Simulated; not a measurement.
**CH6S2Si: single points with varied inputs**

How do the results and run time of CH6S2Si respond when the settings are drawn wide?

Program: an electronic-structure code, Gaussian basis. Level of theory: the settings change from run to run. These are calculated values, not measurements.

**1. The molecule**

The structure was relaxed beforehand with PBE0-D4 in a triple-zeta def2 set.

SMILES `C[SiH2]SS`, 10 atoms, charge 0, spin multiplicity 1.

Atoms are counted from 1 here; the program's logs count them from 0.

Bond lengths: C1–Si2 1.861 Å, C1–H5 1.092 Å, C1–H6 1.093 Å, C1–H7 1.092 Å, Si2–S3 2.151 Å, Si2–H8 1.487 Å, Si2–H9 1.489 Å, S3–S4 2.065 Å, S4–H10 1.346 Å. Angles: Si2–C1–H5 110.7°, Si2–C1–H6 110.1°, Si2–C1–H7 110.3°, H5–C1–H6 108.6°, H5–C1–H7 108.7°, H6–C1–H7 108.3°, C1–Si2–S3 112.2°, C1–Si2–H8 110.9°, C1–Si2–H9 111.6°, S3–Si2–H8 108.5°, S3–Si2–H9 103.8°, H8–Si2–H9 109.5°, Si2–S3–S4 98.3°, S3–S4–H10 98.1°.

**2. PBE/cc-pVDZ**

This run has a point charge of -1.00 e beside it, the search for lower states set to off.

in.yaml

```yaml
crystal:
  periodic: [false, false, false]
  atoms:
    - {symbol: C, position_ang: [-0.315983, 1.355340, -0.449788]}
    - {symbol: Si, position_ang: [0.315958, -0.365237, -0.769975]}
    - {symbol: S, position_ang: [1.476723, -1.123154, 0.874834]}
    - {symbol: S, position_ang: [0.011137, -1.055983, 2.327555]}
    - {symbol: H, position_ang: [0.512896, 2.050981, -0.305882]}
    - {symbol: H, position_ang: [-0.916904, 1.698999, -1.296088]}
    - {symbol: H, position_ang: [-0.942593, 1.368790, 0.444112]}
    - {symbol: H, position_ang: [-0.807140, -1.304697, -1.027133]}
    - {symbol: H, position_ang: [1.263225, -0.397381, -1.918100]}
    - {symbol: H, position_ang: [-0.514120, -2.278758, 2.123365]}
basis:
  gaussian: {orbitals: cc-pVDZ, point_charges: [{charge: -1.00, position_ang: [4.360, -0.755, 0.747]}]}
hamiltonian: {xc: {name: PBE}}
scf: {lower_state_search: off}
output: {forces: true}
```

Run with:

```
$ dft run in.yaml --threads 2 --pin off --events-out ev --progress --plain --max-ram 4352MiB
```

Output:

```text
Functional definition: PBE
  name "PBE"
  cite "Perdew, Burke & Ernzerhof, Phys. Rev. Lett. 77, 3865 (1996) doi:10.1103/PhysRevLett.77.3865"
  parent pbe
  parameter kappa = 0.804
  parameter beta = 0.06672455060314922
  exchange = pbe_x(kappa = kappa, mu = beta*pi^2/3)
  correlation = pbe_c(beta = beta)
these checks for a lower state are left out or cut short: stability, starts, cluster_reference, orbital_swaps, neighbouring_geometries, increment
1268 factors; their error is unknown
mean field evaluation 1: about -30661.5257 eV, gradient 5.4e1 eV
mean field evaluation 2: about -30649.3725 eV, gradient 8.0e1 eV
mean field evaluation 4: about -30668.9057 eV, gradient 6.8e0 eV
mean field evaluation 8: about -30669.0522 eV, gradient 1.3e-1 eV
mean field evaluation 16: about -30669.0113 eV, gradient 1.3e-4 eV
mean field -30669.01127899 eV, -1127.0653763004 hartree, gradient 6.0e-6 eV, S^2 0.000000; 0 other end points of the search recorded, 0 dependent functions left out
the calculation of the forces begins
reference -30669.01131477 eV, -1127.0653776154 hartree; 29, 29 occupied and 69, 69 virtual orbitals, 1268 factors
Total energy: -30669.01131477 eV, -1127.0653776154 hartree
Atom 0 at    -0.315983     1.355340    -0.449788 Å, force    -0.143308     0.098833    -0.140038 eV/Å
Atom 1 at     0.315958    -0.365237    -0.769975 Å, force     0.448237    -0.292408     0.277503 eV/Å
Atom 2 at     1.476723    -1.123154     0.874834 Å, force     1.573800     0.065513    -0.215444 eV/Å
Atom 3 at     0.011137    -1.055983     2.327555 Å, force    -0.574712     0.527237     0.657296 eV/Å
Atom 4 at     0.512896     2.050981    -0.305882 Å, force     0.459342     0.296215     0.076863 eV/Å
Atom 5 at    -0.916904     1.698999    -1.296088 Å, force    -0.347849     0.238859    -0.437648 eV/Å
Atom 6 at    -0.942593     1.368790     0.444112 Å, force    -0.314720    -0.017258     0.479058 eV/Å
Atom 7 at    -0.807140    -1.304697    -1.027133 Å, force    -0.531904    -0.232570    -0.214342 eV/Å
Atom 8 at     1.263225    -0.397381    -1.918100 Å, force     0.164015     0.025861    -0.386991 eV/Å
Atom 9 at    -0.514120    -2.278758     2.123365 Å, force    -0.435081    -0.655503     0.012361 eV/Å
Dipole moment:     0.299706     0.016755    -0.144598 e Å
Checks for a lower state left out: stability, starts, cluster_reference, orbital_swaps, neighbouring_geometries, increment
```

Wall time 1.4 s (2 threads of Arm Neoverse V1, shared host); peak memory 0.51 GiB.

Largest force 1.590 eV/Å, dipole 1.60 D.

**3. PBE0-DH/cc-pVDZ**

This run has density fitting with def2-universal-jkfit.

in.yaml: that of step 2 with these lines changed.

```diff
@@ -14,5 +14,3 @@
 basis:
-  gaussian: {orbitals: cc-pVDZ, point_charges: [{charge: -1.00, position_ang: [4.360, -0.755, 0.747]}]}
-hamiltonian: {xc: {name: PBE}}
-scf: {lower_state_search: off}
-output: {forces: true}
+  gaussian: {orbitals: cc-pVDZ, fitting: {mean_field: def2-universal-jkfit}}
+hamiltonian: {xc: {name: PBE0-DH}}
```

Same command.

Output:

```text
Functional definition: PBE0-DH
  name "PBE0-DH"
  cite "Brémond & Adamo, J. Chem. Phys. 135, 024106 (2011) doi:10.1063/1.3604569"
  cite "Perdew, Burke & Ernzerhof, Phys. Rev. Lett. 77, 3865 (1996) doi:10.1103/PhysRevLett.77.3865"
  parameter a = 1/2
  parameter c = 1/8
  exchange = (1 - a)*pbe_x + a*exact_x
  correlation = (1 - c)*pbe_c + c*(mp2_os + mp2_ss)
567 factors; integrals over basis functions are off by at most 3.4e-1 eV
mean field evaluation 1: about -30665.4313 eV, gradient 3.1e1 eV
mean field evaluation 2: about -30665.4317 eV, gradient 3.1e1 eV
mean field evaluation 4: about -30667.7691 eV, gradient 1.6e0 eV
mean field evaluation 8: about -30667.7781 eV, gradient 3.1e-2 eV
mean field evaluation 16: about -30667.7781 eV, gradient 4.0e-6 eV
mean field -30667.77810946 eV, -1127.0200581559 hartree, gradient 4.0e-6 eV, S^2 0.000000; 0 other end points of the search recorded, 0 dependent functions left out
16 core orbitals not correlated: weight in the atoms' cores, before any rotation towards them, 1.000 or more for the frozen orbitals, at most 0.000 for the correlated occupied ones
reference -30667.77812821 eV, -1127.0200588450 hartree; 13, 13 occupied and 69, 69 virtual orbitals, 567 factors
second order -17.47672136 eV of doubles, -0.00000000 eV of singles
Total energy: -30669.96271838 eV, -1127.1003410530 hartree
```

Run time: 2.4 s. Hardware: 2 threads of Arm Neoverse V1, shared host; peak memory 0.51 GiB.

**4. B2GP-PLYP/def2-mTZVP**

Options: relativity set to scalar.

in.yaml: that of step 3 with these lines changed.

```diff
@@ -14,3 +14,4 @@
 basis:
-  gaussian: {orbitals: cc-pVDZ, fitting: {mean_field: def2-universal-jkfit}}
-hamiltonian: {xc: {name: PBE0-DH}}
+  gaussian: {orbitals: def2-mTZVP}
+hamiltonian: {xc: {name: B2GP-PLYP}, pseudopotentials: {relativity: scalar}}
+output: {forces: true}
```

Same command.

Output:

```text
Functional definition: B2GP-PLYP
  name "B2GP-PLYP"
  cite "Karton, Tarnopolsky, Lamère, Schatz & Martin, J. Phys. Chem. A 112, 12868 (2008) doi:10.1021/jp801805p"
  cite "Becke, Phys. Rev. A 38, 3098 (1988) doi:10.1103/PhysRevA.38.3098"
  cite "Lee, Yang & Parr, Phys. Rev. B 37, 785 (1988) doi:10.1103/PhysRevB.37.785"
  parameter a = 0.65
  parameter c = 0.36
  exchange = (1 - a)*b88_x + a*exact_x
  correlation = (1 - c)*lyp_c + c*(mp2_os + mp2_ss)
960 factors; integrals over basis functions are off by at most 1.1e-3 eV
mean field evaluation 1: about -30726.8642 eV, gradient 3.4e1 eV
mean field evaluation 2: about -30726.8648 eV, gradient 3.4e1 eV
mean field evaluation 4: about -30729.6497 eV, gradient 1.9e0 eV
mean field evaluation 8: about -30729.6639 eV, gradient 4.2e-2 eV
mean field evaluation 16: about -30729.6639 eV, gradient 2.6e-5 eV
mean field -30729.66391227 eV, -1129.2943194617 hartree, gradient 6.7e-6 eV, S^2 0.000000; 0 other end points of the search recorded, 0 dependent functions left out
16 core orbitals not correlated: weight in the atoms' cores, before any rotation towards them, 1.000 or more for the frozen orbitals, at most 0.000 for the correlated occupied ones
reference -30729.66404457 eV, -1129.2943243236 hartree; 13, 13 occupied and 74, 74 virtual orbitals, 960 factors
second order -15.26275070 eV of doubles, -0.00000000 eV of singles
the calculation of the forces begins
Total energy: -30735.15863482 eV, -1129.4962467910 hartree
Relativity: scalar
Atom 0 at    -0.315983     1.355340    -0.449788 Å, force    -0.060396     0.053767     0.032438 eV/Å
Atom 1 at     0.315958    -0.365237    -0.769975 Å, force     0.020639    -0.148579    -0.365989 eV/Å
Atom 2 at     1.476723    -1.123154     0.874834 Å, force     0.517650    -0.028531    -0.392052 eV/Å
Atom 3 at     0.011137    -1.055983     2.327555 Å, force    -0.431387     0.047172     0.535545 eV/Å
Atom 4 at     0.512896     2.050981    -0.305882 Å, force    -0.147013    -0.057284    -0.013006 eV/Å
Atom 5 at    -0.916904     1.698999    -1.296088 Å, force     0.075768     0.006660     0.135693 eV/Å
Atom 6 at    -0.942593     1.368790     0.444112 Å, force     0.084432     0.072491    -0.141546 eV/Å
Atom 7 at    -0.807140    -1.304697    -1.027133 Å, force     0.123410     0.123732     0.041285 eV/Å
Atom 8 at     1.263225    -0.397381    -1.918100 Å, force    -0.125449     0.011967     0.141680 eV/Å
Atom 9 at    -0.514120    -2.278758     2.123365 Å, force    -0.057653    -0.081394     0.025951 eV/Å
Dipole moment:    -0.287159     0.046791    -0.208512 e Å
```

It took 7 s on 2 threads of Arm Neoverse V1, shared host; peak memory 0.51 GiB.

Largest force 0.689 eV/Å, dipole 1.72 D.

**5. wB97X/6-31G**

in.yaml: that of step 4 with these lines changed.

```diff
@@ -14,4 +14,3 @@
 basis:
-  gaussian: {orbitals: def2-mTZVP}
-hamiltonian: {xc: {name: B2GP-PLYP}, pseudopotentials: {relativity: scalar}}
-output: {forces: true}
+  gaussian: {orbitals: 6-31G}
+hamiltonian: {xc: {name: wB97X}}
```

Launched as before.

Output:

```text
Functional definition: wB97X
  name "wB97X"
  cite "Chai & Head-Gordon, J. Chem. Phys. 128, 084106 (2008) doi:10.1063/1.2834918"
  cite "Becke, J. Chem. Phys. 107, 8554 (1997) doi:10.1063/1.475007"
  parameter omega = 0.3/bohr
  parameter cx = 0.157706
  parameter cx1 = 0.726479
  parameter cx2 = 1.04760
  parameter cx3 = -5.70635
  parameter cx4 = 13.2794
  parameter css1 = -4.33879
  parameter css2 = 18.2308
  parameter css3 = -31.7430
  parameter css4 = 17.2901
  parameter cos1 = 2.37031
  parameter cos2 = -11.3995
  parameter cos3 = 6.58405
  parameter cos4 = -3.78132
  # The coefficients of nought are those of the uniform gas.
  exchange = spin_sum(e_x_unif_sr(omega)*poly(b97_u_x, 1 - cx, cx1, cx2, cx3, cx4)) + cx*exact_x_sr(omega)
      + exact_x_lr(omega)
  correlation = spin_sum(e_c_pw_same_spin*poly(b97_u_same, 1, css1, css2, css3, css4))
      + integral(e_c_pw_opposite_spin*poly(b97_u_opposite, 1, cos1, cos2, cos3, cos4))
744 factors; integrals over basis functions are off by at most 2.6e-4 eV
274 factors; integrals over basis functions are off by at most 3.3e-6 eV
mean field evaluation 1: about -30676.6833 eV, gradient 2.5e1 eV
mean field evaluation 2: about -30677.8269 eV, gradient 1.6e1 eV
mean field evaluation 4: about -30678.4828 eV, gradient 3.8e-1 eV
mean field evaluation 8: about -30678.5895 eV, gradient 1.1e-2 eV
mean field evaluation 16: about -30678.5895 eV, gradient 5.7e-5 eV
mean field -30678.58945597 eV, -1127.4173678122 hartree, gradient 5.7e-5 eV, S^2 0.000000; 0 other end points of the search recorded, 0 dependent functions left out
reference -30678.58942806 eV, -1127.4173667864 hartree; 29, 29 occupied and 31, 31 virtual orbitals, 744 factors
Total energy: -30678.58942806 eV, -1127.4173667864 hartree
```

Run time: 3.7 s. Hardware: 2 threads of Arm Neoverse V1, shared host; peak memory 0.51 GiB.

**6. revPBE0/cc-pVTZ-DK**

Set apart from the defaults: charge +1, multiplicity 2, restricted open-shell orbitals, a grid of angular degree 23, high accuracy, the search for lower states set to off.

in.yaml: that of step 5 with these lines changed.

```diff
@@ -14,3 +14,8 @@
 basis:
-  gaussian: {orbitals: 6-31G}
-hamiltonian: {xc: {name: wB97X}}
+  gaussian: {orbitals: cc-pVTZ-DK, final_grid: {core_spheres: 8, valence_spheres: 7, degree: 23}}
+total_charge: 1
+magnetization: {spin_polarized: false, initial_magnetization: 1}
+hamiltonian: {xc: {name: revPBE0}}
+accuracy: high
+scf: {lower_state_search: off}
+output: {forces: true}
```

Launched as before.

Output:

```text
Functional definition: revPBE0
  name "revPBE0"
  cite "Zhang & Yang, Phys. Rev. Lett. 80, 890 (1998) doi:10.1103/PhysRevLett.80.890"
  cite "Adamo & Barone, J. Chem. Phys. 110, 6158 (1999) doi:10.1063/1.478522"
  cite "Perdew, Burke & Ernzerhof, Phys. Rev. Lett. 77, 3865 (1996) doi:10.1103/PhysRevLett.77.3865"
  parameter a = 0.25
  parameter kappa = 1.245
  parameter beta = 0.06672455060314922
  exchange = (1 - a)*pbe_x(kappa = kappa, mu = beta*pi^2/3) + a*exact_x
  correlation = pbe_c(beta = beta)
these checks for a lower state are left out or cut short: stability, starts, cluster_reference, orbital_swaps, neighbouring_geometries, increment
3836 factors; integrals over basis functions are off by at most 3.8e-9 eV
mean field evaluation 1: about -30739.0969 eV, gradient 5.9e1 eV
mean field evaluation 2: about -30739.2143 eV, gradient 5.9e1 eV
mean field evaluation 4: about -30745.5267 eV, gradient 2.4e1 eV
mean field evaluation 8: about -30747.6161 eV, gradient 2.6e0 eV
mean field evaluation 16: about -30747.6503 eV, gradient 2.7e-1 eV
mean field evaluation 32: about -30747.6508 eV, gradient 3.9e-6 eV
mean field -30747.65076395 eV, -1129.9553240690 hartree, gradient 1.2e-8 eV, S^2 0.750000; 0 other end points of the search recorded, 0 dependent functions left out
the calculation of the forces begins
reference -30747.65076797 eV, -1129.9553242168 hartree; 29, 28 occupied and 187, 188 virtual orbitals, 3836 factors
Total energy: -30747.65076797 eV, -1129.9553242168 hartree
Relativity: scalar
Atom 0 at    -0.315983     1.355340    -0.449788 Å, force     0.236333     0.209510     0.664621 eV/Å
Atom 1 at     0.315958    -0.365237    -0.769975 Å, force    -1.270666     0.198780    -2.166762 eV/Å
Atom 2 at     1.476723    -1.123154     0.874834 Å, force     0.097173     0.238646     1.632389 eV/Å
Atom 3 at     0.011137    -1.055983     2.327555 Å, force     1.213727    -0.157220    -0.022925 eV/Å
Atom 4 at     0.512896     2.050981    -0.305882 Å, force    -0.034872     0.049334    -0.006149 eV/Å
Atom 5 at    -0.916904     1.698999    -1.296088 Å, force     0.053267    -0.222674    -0.130029 eV/Å
Atom 6 at    -0.942593     1.368790     0.444112 Å, force    -0.060424     0.092565    -0.018380 eV/Å
Atom 7 at    -0.807140    -1.304697    -1.027133 Å, force     0.050803    -0.110586     0.185037 eV/Å
Atom 8 at     1.263225    -0.397381    -1.918100 Å, force     0.238642    -0.207814     0.283435 eV/Å
Atom 9 at    -0.514120    -2.278758     2.123365 Å, force    -0.523984    -0.090540    -0.421238 eV/Å
Dipole moment:    -0.259407    -0.195082     0.241654 e Å
Checks for a lower state left out: stability, starts, cluster_reference, orbital_swaps, neighbouring_geometries, increment
```

It took 28 s on 2 threads of Arm Neoverse V1, shared host; peak memory 1.2 GiB.

Largest force 2.520 eV/Å.

**7. CAM-B3LYP/6-31G***

Options: coordinates scaled by 1.05, a point charge of 2.00 e beside it, D3(BJ) dispersion.

in.yaml

```yaml
crystal:
  periodic: [false, false, false]
  atoms:
    - {symbol: C, position_ang: [-0.331782, 1.423107, -0.472278]}
    - {symbol: Si, position_ang: [0.331756, -0.383498, -0.808474]}
    - {symbol: S, position_ang: [1.550559, -1.179312, 0.918576]}
    - {symbol: S, position_ang: [0.011694, -1.108782, 2.443932]}
    - {symbol: H, position_ang: [0.538541, 2.153530, -0.321177]}
    - {symbol: H, position_ang: [-0.962749, 1.783949, -1.360892]}
    - {symbol: H, position_ang: [-0.989723, 1.437230, 0.466317]}
    - {symbol: H, position_ang: [-0.847497, -1.369932, -1.078490]}
    - {symbol: H, position_ang: [1.326386, -0.417250, -2.014005]}
    - {symbol: H, position_ang: [-0.539826, -2.392696, 2.229533]}
basis:
  gaussian: {orbitals: "6-31G*", point_charges: [{charge: 2.00, position_ang: [5.612, -0.005, 0.340]}]}
hamiltonian: {xc: {name: CAM-B3LYP}, dispersion: d3bj}
```

Same command.

Output:

```text
Functional definition: CAM-B3LYP
  name "CAM-B3LYP"
  cite "Yanai, Tew & Handy, Chem. Phys. Lett. 393, 51 (2004) doi:10.1016/j.cplett.2004.06.011"
  cite "Iikura, Tsuneda, Yanai & Hirao, J. Chem. Phys. 115, 3540 (2001) doi:10.1063/1.1383587"
  cite "Becke, Phys. Rev. A 38, 3098 (1988) doi:10.1103/PhysRevA.38.3098"
  cite "Lee, Yang & Parr, Phys. Rev. B 37, 785 (1988) doi:10.1103/PhysRevB.37.785"
  cite "Vosko, Wilk & Nusair, Can. J. Phys. 58, 1200 (1980) doi:10.1139/p80-159"
  parameter alpha = 0.19
  parameter beta = 0.46
  parameter omega = 0.33/bohr
  parameter ac = 0.81
  # Exact exchange under (alpha + beta erf(omega r))/r, Becke's under what is left of 1/r.
  exchange = (1 - alpha - beta)*b88_x + beta*b88_x_sr(omega) + alpha*exact_x + beta*exact_x_lr(omega)
  correlation = (1 - ac)*vwn5_c + ac*lyp_c
831 factors; integrals over basis functions are off by at most 8.2e-4 eV
309 factors; integrals over basis functions are off by at most 6.4e-6 eV
mean field evaluation 1: about -30679.9608 eV, gradient 3.1e1 eV
mean field evaluation 2: about -30680.5154 eV, gradient 2.8e1 eV
mean field evaluation 4: about -30682.4731 eV, gradient 5.0e-1 eV
mean field evaluation 8: about -30682.6354 eV, gradient 6.8e-2 eV
mean field evaluation 16: about -30682.6354 eV, gradient 9.1e-5 eV
mean field -30682.63541410 eV, -1127.5660540311 hartree, gradient 2.6e-5 eV, S^2 0.000000; 0 other end points of the search recorded, 0 dependent functions left out
reference -30682.63553549 eV, -1127.5660584921 hartree; 29, 29 occupied and 55, 55 virtual orbitals, 831 factors
Total energy: -30682.86782453 eV, -1127.5745949567 hartree
```

It took 2 s on 2 threads of Arm Neoverse V1, shared host; peak memory 0.51 GiB.

**8. wPBEh/def2-SVP**

Options: high accuracy.

in.yaml

```yaml
crystal:
  periodic: [false, false, false]
  atoms:
    - {symbol: C, position_ang: [-0.315983, 1.355340, -0.449788]}
    - {symbol: Si, position_ang: [0.315958, -0.365237, -0.769975]}
    - {symbol: S, position_ang: [1.476723, -1.123154, 0.874834]}
    - {symbol: S, position_ang: [0.011137, -1.055983, 2.327555]}
    - {symbol: H, position_ang: [0.512896, 2.050981, -0.305882]}
    - {symbol: H, position_ang: [-0.916904, 1.698999, -1.296088]}
    - {symbol: H, position_ang: [-0.942593, 1.368790, 0.444112]}
    - {symbol: H, position_ang: [-0.807140, -1.304697, -1.027133]}
    - {symbol: H, position_ang: [1.263225, -0.397381, -1.918100]}
    - {symbol: H, position_ang: [-0.514120, -2.278758, 2.123365]}
basis:
  gaussian: {orbitals: def2-SVP}
hamiltonian: {xc: {name: wPBEh}}
accuracy: high
output: {forces: true}
```

Launched as before.

Output:

```text
Functional definition: wPBEh
  name "wPBEh"
  cite "Heyd, Scuseria & Ernzerhof, J. Chem. Phys. 118, 8207 (2003) doi:10.1063/1.1564060"
  cite "Krukau, Vydrov, Izmaylov & Scuseria, J. Chem. Phys. 125, 224106 (2006) doi:10.1063/1.2404663"
  cite "Heyd & Scuseria, J. Chem. Phys. 120, 7274 (2004) doi:10.1063/1.1668634"
  cite "Ernzerhof & Perdew, J. Chem. Phys. 109, 3313 (1998) doi:10.1063/1.476928"
  cite "Perdew, Burke & Ernzerhof, Phys. Rev. Lett. 77, 3865 (1996) doi:10.1103/PhysRevLett.77.3865"
  parent pbe
  parameter a = 0.25
  parameter omega = 0.11/bohr
  exchange = wpbe_x - a*pbe_x_sr(omega) + a*exact_x_sr(omega)
  correlation = pbe_c
2173 factors; integrals over basis functions are off by at most 8.9e-9 eV
109 factors; integrals over basis functions are off by at most 2.2e-9 eV
mean field evaluation 1: about -30658.6067 eV, gradient 4.2e1 eV
mean field evaluation 2: about -30656.3049 eV, gradient 4.9e1 eV
mean field evaluation 4: about -30662.9533 eV, gradient 1.5e0 eV
mean field evaluation 8: about -30663.2008 eV, gradient 3.9e-1 eV
mean field evaluation 16: about -30663.2013 eV, gradient 1.7e-4 eV
mean field -30663.20126740 eV, -1126.8518623126 hartree, gradient 9.2e-8 eV, S^2 0.000000; 0 other end points of the search recorded, 0 dependent functions left out
the calculation of the forces begins
reference -30663.20127078 eV, -1126.8518624367 hartree; 29, 29 occupied and 69, 69 virtual orbitals, 2173 factors
Total energy: -30663.20127078 eV, -1126.8518624367 hartree
Atom 0 at    -0.315983     1.355340    -0.449788 Å, force     0.037390    -0.097342    -0.043696 eV/Å
Atom 1 at     0.315958    -0.365237    -0.769975 Å, force    -0.034390     0.028401    -0.131646 eV/Å
Atom 2 at     1.476723    -1.123154     0.874834 Å, force     0.499757    -0.111536    -0.155073 eV/Å
Atom 3 at     0.011137    -1.055983     2.327555 Å, force    -0.264749     0.231986     0.442989 eV/Å
Atom 4 at     0.512896     2.050981    -0.305882 Å, force     0.224108     0.188719     0.039655 eV/Å
Atom 5 at    -0.916904     1.698999    -1.296088 Å, force    -0.159424     0.093870    -0.220830 eV/Å
Atom 6 at    -0.942593     1.368790     0.444112 Å, force    -0.170598     0.000762     0.246192 eV/Å
Atom 7 at    -0.807140    -1.304697    -1.027133 Å, force    -0.117138    -0.096457    -0.040011 eV/Å
Atom 8 at     1.263225    -0.397381    -1.918100 Å, force     0.081867    -0.005814    -0.107619 eV/Å
Atom 9 at    -0.514120    -2.278758     2.123365 Å, force    -0.096823    -0.232589    -0.029960 eV/Å
Dipole moment:    -0.284043     0.052815    -0.168064 e Å
```

Run time: 7.5 s. Hardware: 2 threads of Arm Neoverse V1, shared host; peak memory 0.51 GiB.

Largest force 0.566 eV/Å, dipole 1.61 D.

[end of part 1 of 2]
